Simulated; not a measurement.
**Ti4O5: a O vacancy**

Aim: put a O vacancy into a supercell of Ti4O5 (I4/m host), relax it, and see where its spin, its levels and any extra charge sit.

Computed with an electronic-structure code (DFT PBE, scalar-relativistic, plane waves, PAW, unless a step's input says otherwise).

## (1) The starting structure

Symmetry: I4/m, No. 87, tetragonal system. Conventional cell: a = 6.612 Å, b = 6.612 Å, c = 4.151 Å, α = 90.00°, β = 90.00°, γ = 90.00°. Ti (site symmetry m) is surrounded by 6 O at 2.01 to 2.14 Å. O (site symmetry m) is surrounded by 5 Ti at 2.08 to 2.14 Å. Around O (site symmetry 4/m) lie 4 Ti at 2.01 Å.

Structure file:

```
CELL_PARAMETERS angstrom
3.30617 -3.30617 -6.22586
-3.30617 3.30617 -6.22586
6.61234 6.61234 -4.15057
ATOMIC_POSITIONS crystal
Ti 0.66638 0.05853 0.41262
Ti 0.66638 0.05853 0.91262
Ti 0.99972 0.39187 0.41262
Ti 0.99972 0.39187 0.91262
Ti 0.33305 0.72520 0.41262
Ti 0.33305 0.72520 0.91262
Ti 0.98607 0.81131 0.30393
Ti 0.98607 0.81131 0.80393
Ti 0.31940 0.14465 0.30393
Ti 0.31940 0.14465 0.80393
Ti 0.65274 0.47798 0.30393
Ti 0.65274 0.47798 0.80393
Ti 0.34726 0.52202 0.19607
Ti 0.34726 0.52202 0.69607
Ti 0.68060 0.85535 0.19607
Ti 0.68060 0.85535 0.69607
Ti 0.01393 0.18869 0.19607
Ti 0.01393 0.18869 0.69607
Ti 0.66695 0.27480 0.08738
Ti 0.66695 0.27480 0.58738
Ti 0.00028 0.60813 0.08738
Ti 0.00028 0.60813 0.58738
Ti 0.33362 0.94147 0.08738
Ti 0.33362 0.94147 0.58738
O 0.16434 0.76246 0.10981
O 0.16434 0.76246 0.60981
O 0.49767 0.09579 0.10981
O 0.49767 0.09579 0.60981
O 0.83100 0.42912 0.10981
O 0.83100 0.42912 0.60981
O 0.82321 0.04283 0.20094
O 0.82321 0.04283 0.70094
O 0.15654 0.37616 0.20094
O 0.15654 0.37616 0.70094
O 0.48988 0.70950 0.20094
O 0.48988 0.70950 0.70094
O 0.51012 0.29050 0.29906
O 0.51012 0.29050 0.79906
O 0.84346 0.62384 0.29906
O 0.84346 0.62384 0.79906
O 0.17679 0.95717 0.29906
O 0.17679 0.95717 0.79906
O 0.16900 0.57088 0.39019
O 0.16900 0.57088 0.89019
O 0.50233 0.90421 0.39019
O 0.50233 0.90421 0.89019
O 0.83566 0.23754 0.39019
O 0.83566 0.23754 0.89019
O 0.50000 0.50000 0.00000
O 0.50000 0.50000 0.50000
O 0.83333 0.83333 0.00000
O 0.83333 0.83333 0.50000
O 0.16667 0.16667 0.00000
O 0.16667 0.16667 0.50000
```

The runs take a perfect supercell of 54 atoms; the defect goes to fractional position (0.164, 0.762, 0.110).

## (2) The perfect supercell

input.yaml reads:

```yaml
crystal:
  lattice:
    - [3.306168, -3.306168, -6.225856]
    - [-3.306168, 3.306168, -6.225856]
    - [6.612336, 6.612336, -4.150571]
  atoms:
    - { symbol: Ti, position: [0.666384, 0.058534, 0.412623] }
    - { symbol: Ti, position: [0.666384, 0.058534, 0.912623] }
    - { symbol: Ti, position: [0.999718, 0.391867, 0.412623] }
    - { symbol: Ti, position: [0.999718, 0.391867, 0.912623] }
    - { symbol: Ti, position: [0.333051, 0.725201, 0.412623] }
    - { symbol: Ti, position: [0.333051, 0.725201, 0.912623] }
    - { symbol: Ti, position: [0.986069, 0.811314, 0.303925] }
    - { symbol: Ti, position: [0.986069, 0.811314, 0.803925] }
    - { symbol: Ti, position: [0.319402, 0.144648, 0.303925] }
    - { symbol: Ti, position: [0.319402, 0.144648, 0.803925] }
    - { symbol: Ti, position: [0.652736, 0.477981, 0.303925] }
    - { symbol: Ti, position: [0.652736, 0.477981, 0.803925] }
    - { symbol: Ti, position: [0.347264, 0.522019, 0.196075] }
    - { symbol: Ti, position: [0.347264, 0.522019, 0.696075] }
    - { symbol: Ti, position: [0.680598, 0.855352, 0.196075] }
    - { symbol: Ti, position: [0.680598, 0.855352, 0.696075] }
    - { symbol: Ti, position: [0.013931, 0.188686, 0.196075] }
    - { symbol: Ti, position: [0.013931, 0.188686, 0.696075] }
    - { symbol: Ti, position: [0.666949, 0.274799, 0.087377] }
    - { symbol: Ti, position: [0.666949, 0.274799, 0.587377] }
    - { symbol: Ti, position: [0.000282, 0.608133, 0.087377] }
    - { symbol: Ti, position: [0.000282, 0.608133, 0.587377] }
    - { symbol: Ti, position: [0.333616, 0.941466, 0.087377] }
    - { symbol: Ti, position: [0.333616, 0.941466, 0.587377] }
    - { symbol: O, position: [0.164336, 0.762457, 0.10981] }
    - { symbol: O, position: [0.164336, 0.762457, 0.60981] }
    - { symbol: O, position: [0.49767, 0.09579, 0.10981] }
    - { symbol: O, position: [0.49767, 0.09579, 0.60981] }
    - { symbol: O, position: [0.831003, 0.429124, 0.10981] }
    - { symbol: O, position: [0.831003, 0.429124, 0.60981] }
    - { symbol: O, position: [0.82321, 0.04283, 0.20094] }
    - { symbol: O, position: [0.82321, 0.04283, 0.70094] }
    - { symbol: O, position: [0.156544, 0.376163, 0.20094] }
    - { symbol: O, position: [0.156544, 0.376163, 0.70094] }
    - { symbol: O, position: [0.489877, 0.709497, 0.20094] }
    - { symbol: O, position: [0.489877, 0.709497, 0.70094] }
    - { symbol: O, position: [0.510124, 0.290503, 0.29906] }
    - { symbol: O, position: [0.510124, 0.290503, 0.79906] }
    - { symbol: O, position: [0.843456, 0.623837, 0.29906] }
    - { symbol: O, position: [0.843456, 0.623837, 0.79906] }
    - { symbol: O, position: [0.17679, 0.95717, 0.29906] }
    - { symbol: O, position: [0.17679, 0.95717, 0.79906] }
    - { symbol: O, position: [0.168997, 0.570876, 0.39019] }
    - { symbol: O, position: [0.168997, 0.570876, 0.89019] }
    - { symbol: O, position: [0.50233, 0.90421, 0.39019] }
    - { symbol: O, position: [0.50233, 0.90421, 0.89019] }
    - { symbol: O, position: [0.835664, 0.237543, 0.39019] }
    - { symbol: O, position: [0.835664, 0.237543, 0.89019] }
    - { symbol: O, position: [0.5, 0.5, 0.0] }
    - { symbol: O, position: [0.5, 0.5, 0.5] }
    - { symbol: O, position: [0.833334, 0.833333, 0.0] }
    - { symbol: O, position: [0.833334, 0.833333, 0.5] }
    - { symbol: O, position: [0.166666, 0.166667, 0.0] }
    - { symbol: O, position: [0.166666, 0.166667, 0.5] }
basis:
  ecutwfc: 420
  fft_grid_basis: typed
kpoints:
  mp_grid: { grid: [2, 2, 1] }
hamiltonian:
  xc: pbe
  pseudopotentials: { kind: paw }
scf:
  occupations: { method: gaussian, width: 0.05 }
output:
  forces: true
  stress: false
  eigenvalues: true
  bader: false
  write_density: true
  volumetric_format: npy
```

On the command line:

```bash
$ dft run input.yaml --threads 8 --pin off --max-ram 16384MiB --backend cpu --events-out ev --progress --plain --runs-dir out
```

Standard output, shortened:

```text
Warning: the atoms were moved onto the symmetric positions of the space group found under crystal.symmetry.tolerance 1.0e-5 (fractional; no operation is sought that the atoms, as they stand in a round, miss by more than twice it, and no atom is moved by as much as it), and the run uses [...]
Warning: RAYON_NUM_THREADS=8 ignored (pool sized by the plan → 8); use --threads N
[...]
Pseudopotentials: kind: paw
Pseudopotential: Ti, paw, valence charge 12, recommended cutoff 420 eV (normal), Ti.paw
Pseudopotential: O, paw, valence charge 6, recommended cutoff 420 eV (normal), O.paw
Functional definition: PBE
[...]
Crystal: 54 atoms, lattice volume = 544.426 Å³
Basis set: ecut = 420 eV, 10611 PW (Γ), exchange–correlation on 108×108×144 points (8 copies of the dense FFT grid, shifted against one another)
[...]
SCF iter   1: F=—  HF=-77086.604228 eV  |F-HF|=—  |Δ(HF+E_count)|=         —  Δρ=6.81e-3  dr2=1.07e-1  ethr=1.77e-3  ⟨swp⟩=4.2  Hψ=4332  notcnv=0
[...]
SCF iter   7: F=-77086.603391 eV  HF=-77086.603391 eV  |F-HF|=2.60e-8  |Δ(HF+E_count)|=   6.07e-9  Δρ=3.15e-6  dr2=4.91e-8  ethr=2.14e-11  ⟨swp⟩=12.8  Hψ=4808  notcnv=0
[...]
SCF converged after 7 iterations
Free energy (F): -77086.603391 eV
[...]
E sigma→0 (E₀):  -77086.590516 eV
Entropy (-TS):   -0.025750 eV (-0.477 meV/atom)
Fermi energy:    15.320247 eV
[...]
--- Forces (eV/Å), atoms counted from 1 ---
  atom   1  Ti     0.04711016     0.00898385    -0.06095469
  atom   2  Ti     0.04711016     0.00898385    -0.06095469
  atom   3  Ti     0.04711016     0.00898385    -0.06095469
  atom   4  Ti     0.04711016     0.00898385    -0.06095469
  atom   5  Ti     0.04711016     0.00898385    -0.06095469
  atom   6  Ti     0.04711016     0.00898385    -0.06095469
  atom   7  Ti     0.01967713     0.10622926    -0.05230117
  atom   8  Ti     0.01967713     0.10622926    -0.05230117
[...]
--- Band table (eV) ---
[...]
```

Run time: 6.6 s. Hardware: 8 threads of Intel Xeon Platinum 8259CL at 2.50GHz (Skylake/Cascade Lake), shared host; peak memory 3.1 GiB.

## (3) Relaxing the defect cell

Atoms within 3.2 Å of the site are nudged at random by about 0.03 Å, and the nearest get small starting moments, so that symmetry and spin can break.

input.yaml reads:

```yaml
crystal:
  lattice:
    - [3.306168, -3.306168, -6.225856]
    - [-3.306168, 3.306168, -6.225856]
    - [6.612336, 6.612336, -4.150571]
  atoms:
    - { symbol: Ti, position: [0.666384, 0.058534, 0.412623] }
    - { symbol: Ti, position: [0.666384, 0.058534, 0.912623] }
    - { symbol: Ti, position: [0.999718, 0.391867, 0.412623] }
    - { symbol: Ti, position: [0.999718, 0.391867, 0.912623] }
    - { symbol: Ti, position: [0.333051, 0.725201, 0.412623] }
    - { symbol: Ti, position: [0.3334289172, 0.7170236279, 0.9105271747], spin: 0.5 }
    - { symbol: Ti, position: [0.9928240676, 0.817207056, 0.2991691436], spin: 0.5 }
    - { symbol: Ti, position: [0.986069, 0.811314, 0.803925] }
    - { symbol: Ti, position: [0.319402, 0.144648, 0.303925] }
    - { symbol: Ti, position: [0.319402, 0.144648, 0.803925] }
    - { symbol: Ti, position: [0.652736, 0.477981, 0.303925] }
    - { symbol: Ti, position: [0.652736, 0.477981, 0.803925] }
    - { symbol: Ti, position: [0.3410977214, 0.5169587866, 0.202170321], spin: 0.5 }
    - { symbol: Ti, position: [0.347264, 0.522019, 0.696075] }
    - { symbol: Ti, position: [0.680598, 0.855352, 0.196075] }
    - { symbol: Ti, position: [0.680598, 0.855352, 0.696075] }
    - { symbol: Ti, position: [0.013931, 0.188686, 0.196075] }
    - { symbol: Ti, position: [0.013931, 0.188686, 0.696075] }
    - { symbol: Ti, position: [0.666949, 0.274799, 0.087377] }
    - { symbol: Ti, position: [0.666949, 0.274799, 0.587377] }
    - { symbol: Ti, position: [0.0052827656, 0.6093914431, 0.0853456387], spin: 0.5 }
    - { symbol: Ti, position: [0.000282, 0.608133, 0.587377] }
    - { symbol: Ti, position: [0.3397695572, 0.9382252028, 0.082885398], spin: 0.5 }
    - { symbol: Ti, position: [0.333616, 0.941466, 0.587377] }
    - { symbol: O, position: [0.164336, 0.762457, 0.60981] }
    - { symbol: O, position: [0.49767, 0.09579, 0.10981] }
    - { symbol: O, position: [0.49767, 0.09579, 0.60981] }
    - { symbol: O, position: [0.831003, 0.429124, 0.10981] }
    - { symbol: O, position: [0.831003, 0.429124, 0.60981] }
    - { symbol: O, position: [0.8313317475, 0.0406433706, 0.198219444] }
    - { symbol: O, position: [0.82321, 0.04283, 0.70094] }
    - { symbol: O, position: [0.1607256287, 0.3767191814, 0.2016356647] }
    - { symbol: O, position: [0.156544, 0.376163, 0.70094] }
    - { symbol: O, position: [0.4894436438, 0.7124513666, 0.2053121232] }
    - { symbol: O, position: [0.489877, 0.709497, 0.70094] }
    - { symbol: O, position: [0.510124, 0.290503, 0.29906] }
    - { symbol: O, position: [0.510124, 0.290503, 0.79906] }
    - { symbol: O, position: [0.8389374854, 0.6175346958, 0.2992259903] }
    - { symbol: O, position: [0.843456, 0.623837, 0.79906] }
    - { symbol: O, position: [0.1762325296, 0.9581542062, 0.3010435304] }
    - { symbol: O, position: [0.1742473966, 0.9503814194, 0.8083907496] }
    - { symbol: O, position: [0.164025487, 0.5706248311, 0.3902652364] }
    - { symbol: O, position: [0.1686588983, 0.5698512496, 0.8906238017] }
    - { symbol: O, position: [0.50233, 0.90421, 0.39019] }
    - { symbol: O, position: [0.5052000496, 0.9088945246, 0.8893707302] }
    - { symbol: O, position: [0.835664, 0.237543, 0.39019] }
    - { symbol: O, position: [0.835664, 0.237543, 0.89019] }
    - { symbol: O, position: [0.5024483563, 0.5065284043, 0.0016824822] }
    - { symbol: O, position: [0.5, 0.5, 0.5] }
    - { symbol: O, position: [0.8347414968, 0.8304113406, 0.0006799177] }
    - { symbol: O, position: [0.833334, 0.833333, 0.5] }
    - { symbol: O, position: [0.1613633213, 0.1701564186, -0.0024980485] }
    - { symbol: O, position: [0.166666, 0.166667, 0.5] }
magnetization:
  spin_polarized: true
basis:
  ecutwfc: 420
  fft_grid_basis: typed
kpoints:
  mp_grid: { grid: [2, 2, 1] }
hamiltonian:
  xc: pbe
  pseudopotentials: { kind: paw }
scf:
  occupations: { method: gaussian, width: 0.05 }
output:
  forces: true
  stress: false
  eigenvalues: false
  bader: false
  write_density: false
  volumetric_format: npy
  populations: true
relax:
  adjacent_minimum: "off"
  max_steps: 30
  f_tol: 0.05
```

On the command line:

```bash
$ dft run input.yaml --threads 8 --pin off --max-ram 16384MiB --backend cpu --events-out ev --progress --plain --runs-dir out
```

Standard output:

```text
settings of this run that can trade accuracy for cost: output.eigenvalues: false. Do not mix this run's numbers with those of runs without the same settings; the input reference describes each key
Warning: RAYON_NUM_THREADS=8 ignored (pool sized by the plan → 8); use --threads N
Engine: dft, x86_64-unknown-linux-gnu
[... 4 set-up lines as earlier in the session ...]
  parameter kappa = 0.804
  parameter beta = 0.06672455060314922
  exchange = pbe_x(kappa = kappa, mu = beta*pi^2/3)
  correlation = pbe_c(beta = beta)
Crystal: 53 atoms, lattice volume = 544.426 Å³
Basis set: ecut = 420 eV, 10611 PW (Γ), exchange–correlation on 108×108×144 points (8 copies of the dense FFT grid, shifted against one another)
Bands: 286, of which v1, the nominal top of the filled ones, is band 231 counted from 1 (230 counted from 0)
Symmetry: 1 space group operations
Space group: P1 (ITA 1), of the structure as read, at distance tolerance 8.2e-5 Å
Magnetic group: BNS 1.1 (UNI 1), of the structure as read, at distance tolerance 8.2e-5 Å
k-points: 4
Non-local potential: Ti, projectors of the file, l = 0: 3, l = 1: 2, l = 2: 3, l = 3: 1
Non-local potential: O, projectors of the file, l = 0: 2, l = 1: 2, l = 2: 1
PAW form: soft (Blöchl's): semilocal exchange-correlation on the pseudo side does not see the compensation charge
PAW one-centre angular grid: Ti, 590 points (default); XC on 64 Gauss nodes
PAW one-centre angular grid: O, 110 points (default); XC on 64 Gauss nodes
Initial density: superposition of atomic densities (chi_scale 0.1, normalization cell, long waves kept (reshape's long-wave potential 0.30 eV rms))
Starting moments: Σ|m| = 2.5 μB on 5 of 53 sites
Initial wavefunctions: pseudopotential atomic-orbital guess
Functional: x = pbe(κ = 0.804, μ = 0.2195149727645171), c = pbe(β = 0.06672455060314922)
SCF iter   1: F=—  HF=-76520.888863 eV  |F-HF|=—  |Δ(HF+E_count)|=         —  Δρ=4.33e-2 (↑4.12e-2 ↓4.33e-2)  dr2=4.65e1  dr2_m=8.20e-2  M=1.480 μB ∫|m|=2.121 μB  β_m=0.30  ethr=3.10e-3  ⟨swp⟩=5.4  Hψ=8571  notcnv=0
Mixer restart at iter 1: flushing history
preconditioner: auto → Kerker (q_TF=auto, 2.655 Å⁻¹)  [metal: Δε(μ)=0.037 eV  Ē_g=9.369 eV  σ=0.050 eV  W_gap=0.40  n_scr=180 (ndim 8)  ℏωp=26.1 eV  f_vac=0.000  D(μ)=20.36/eV (n_scr^D=148)]
spin=Collinear: Kerker preconditioning applied to the charge; magnetization (m = ρ↑ − ρ↓) channel mixes plain (no charge-response kernel on spin).
SCF iter   2: F=—  HF=-76517.443895 eV  |F-HF|=—  |Δ(HF+E_count)|=    3.44e0  Δρ=2.39e-2 (↑2.12e-2 ↓2.39e-2)  dr2=2.04e1  dr2_m=5.41e-2  M=1.349 μB ∫|m|=2.079 μB  β_m=0.41  ethr=3.10e-3  ⟨swp⟩=2.0  Hψ=3473  notcnv=0  defer=348
SCF iter   3: F=—  HF=-76518.219892 eV  |F-HF|=—  |Δ(HF+E_count)|=   7.76e-1  Δρ=1.59e-2 (↑1.37e-2 ↓1.59e-2)  dr2=1.62e1  dr2_m=3.67e-2  M=1.069 μB ∫|m|=1.957 μB  β_m=0.65  ethr=3.10e-3  ⟨swp⟩=2.2  Hψ=2573  notcnv=0  defer=348
SCF iter   4: F=—  HF=-76517.279023 eV  |F-HF|=—  |Δ(HF+E_count)|=   9.41e-1  Δρ=1.15e-2 (↑1.10e-2 ↓1.15e-2)  dr2=6.89e0  dr2_m=1.48e-2  M=0.951 μB ∫|m|=1.803 μB  β_m=0.74  ethr=3.10e-3  ⟨swp⟩=2.4  Hψ=2731  notcnv=0  defer=337
SCF iter   5: F=—  HF=-76516.021223 eV  |F-HF|=—  |Δ(HF+E_count)|=    1.26e0  Δρ=8.76e-3 (↑8.76e-3 ↓8.73e-3)  dr2=2.93e0  dr2_m=5.04e-3  M=0.595 μB ∫|m|=1.496 μB  β_m=0.75  ethr=1.49e-3  ⟨swp⟩=2.4  Hψ=2937  notcnv=0  defer=339
SCF iter   6: F=—  HF=-76516.345993 eV  |F-HF|=—  |Δ(HF+E_count)|=   3.25e-1  Δρ=8.19e-3 (↑8.19e-3 ↓7.95e-3)  dr2=2.92e0  dr2_m=3.37e-3  M=0.557 μB ∫|m|=1.354 μB  β_m=0.63  ethr=6.34e-4  ⟨swp⟩=3.0  Hψ=2932  notcnv=0  defer=331
SCF iter   7: F=—  HF=-76516.225975 eV  |F-HF|=—  |Δ(HF+E_count)|=         —  Δρ=3.51e-3 (↑3.51e-3 ↓3.11e-3)  dr2=4.36e-1  dr2_m=1.04e-2  M=0.331 μB ∫|m|=1.028 μB  β_m=0.63  ethr=6.32e-4  ⟨swp⟩=2.1  Hψ=2526  notcnv=0  defer=331
[... 134 lines left out ...]
    - { symbol: O, position: [0.4959926306161716, 0.09059778022581066, 0.11053326609634961] }
    - { symbol: O, position: [0.4932135800269889, 0.10109180308960813, 0.6079645750763909] }
    - { symbol: O, position: [0.8316355928123247, 0.4235018542165947, 0.11107374909068471] }
    - { symbol: O, position: [0.8322540030993644, 0.4266189037633511, 0.6099859399097486] }
    - { symbol: O, position: [0.8212582196467656, 0.04063630735772472, 0.20428233996284467] }
    - { symbol: O, position: [0.8220166851082495, 0.039437493229580345, 0.7018956271986927] }
    - { symbol: O, position: [0.1563417012197344, 0.37316245030588685, 0.19860336762616115] }
    - { symbol: O, position: [0.15808968252727518, 0.37820264605085396, 0.7013743018017888] }
    - { symbol: O, position: [0.49216126784518566, 0.7061468163197934, 0.20138704615314665] }
    - { symbol: O, position: [0.5068425223585338, 0.7032138183626235, 0.6854712057652083] }
    - { symbol: O, position: [0.5089812943278345, 0.29590802439628094, 0.29301176149494684] }
    - { symbol: O, position: [0.5080699009817102, 0.2916080066872484, 0.7979188530623005] }
    - { symbol: O, position: [0.8360338431724144, 0.6302313246035874, 0.30694605628493077] }
    - { symbol: O, position: [0.8435147037930695, 0.628925939736745, 0.7979635344964711] }
    - { symbol: O, position: [0.1710670052386068, 0.9581556965525466, 0.306124746485868] }
    - { symbol: O, position: [0.17882920190119234, 0.9557771555341248, 0.800821657328102] }
    - { symbol: O, position: [0.1687109359528668, 0.5687454995819516, 0.39701115074062115] }
    - { symbol: O, position: [0.16520445279139617, 0.5724398907896626, 0.8947725795713366] }
    - { symbol: O, position: [0.5051800289669577, 0.90765340831832, 0.38964280401348483] }
    - { symbol: O, position: [0.4990375327978436, 0.9086098695563121, 0.8939684048996108] }
    - { symbol: O, position: [0.8399358501921501, 0.23439218251388888, 0.39056713292955814] }
    - { symbol: O, position: [0.8407784261932992, 0.23680468017628498, 0.8916107208493951] }
    - { symbol: O, position: [0.4975915798899733, 0.49747276044654143, 0.005463993615840393] }
    - { symbol: O, position: [0.49830130754515994, 0.4991072504098429, 0.5006368482183572] }
    - { symbol: O, position: [0.8373987892425814, 0.8316300662338438, -0.0013370244288140052] }
    - { symbol: O, position: [0.8366713289045544, 0.8368500276073917, 0.49767002672728167] }
    - { symbol: O, position: [0.17089556360228667, 0.16429782505602888, -0.0026505276383659696] }
    - { symbol: O, position: [0.16639042044880875, 0.1672756398168397, 0.5000493089727953] }
--- Löwdin populations: 53 sites ---
  site symbol       q [e]    m [muB]
     0     Ti     11.0604     0.0000
     1     Ti     11.0775     0.0000
     2     Ti     11.0947     0.0000
     3     Ti     11.0567     0.0000
     4     Ti     11.0729     0.0000
     5     Ti     11.2428     0.0000
     6     Ti     11.2372     0.0000
     7     Ti     11.0531     0.0000
     8     Ti     11.0511     0.0000
     9     Ti     11.0432    -0.0000
    10     Ti     11.0675    -0.0000
    11     Ti     11.1265    -0.0000
    12     Ti     11.2191     0.0000
    13     Ti     11.0806    -0.0000
    14     Ti     11.0814    -0.0000
    15     Ti     11.0997    -0.0000
    16     Ti     11.0825    -0.0000
    17     Ti     11.0881    -0.0000
    18     Ti     11.0547    -0.0000
    19     Ti     11.0769    -0.0000
    20     Ti     11.2192    -0.0000
    21     Ti     11.0367    -0.0000
    22     Ti     11.2119    -0.0000
    23     Ti     11.1176     0.0000
    24      O      6.6883    -0.0000
    25      O      6.6969     0.0000
    26      O      6.6712    -0.0000
    27      O      6.7028    -0.0000
    28      O      6.6991     0.0000
    29      O      6.7088     0.0000
    30      O      6.7016    -0.0000
    31      O      6.6817     0.0000
    32      O      6.7094     0.0000
    33      O      6.6848    -0.0000
    34      O      6.6377     0.0000
    35      O      6.7470     0.0000
    36      O      6.7052     0.0000
    37      O      6.6579     0.0000
    38      O      6.7073     0.0000
    39      O      6.6676     0.0000
    40      O      6.6702    -0.0000
    41      O      6.6656    -0.0000
    42      O      6.6982    -0.0000
    43      O      6.6967    -0.0000
    44      O      6.7120     0.0000
    45      O      6.6804    -0.0000
    46      O      6.6664    -0.0000
    47      O      6.6292     0.0000
    48      O      6.6398     0.0000
    49      O      6.6262     0.0000
    50      O      6.6479     0.0000
    51      O      6.6305     0.0000
    52      O      6.6425     0.0000
  spilling = 0.003842 (of n_electrons = 462.000000)
settings of this run that can trade accuracy for cost: output.eigenvalues: false. Do not mix this run's numbers with those of runs without the same settings; the input reference describes each key
```

Wall time 3.6 min (8 threads of Intel Xeon Platinum 8259CL at 2.50GHz (Skylake/Cascade Lake), shared host); peak memory 5 GiB.

| step | energy from step 1 (eV) | largest force component (eV/Å) |
| --- | --- | --- |
| 1 | 0.000 | 1.208 |
| 2 | -0.402 | 0.720 |
| 3 | -0.360 | 0.756 |
| 4 | -0.677 | 0.230 |
| 5 | -0.701 | 0.222 |
| 6 | -0.751 | 0.089 |
| 7 | -0.758 | 0.052 |
| 8 | -0.763 | 0.053 |
| 9 | -0.765 | 0.030 |

[end of part 1 of 4]
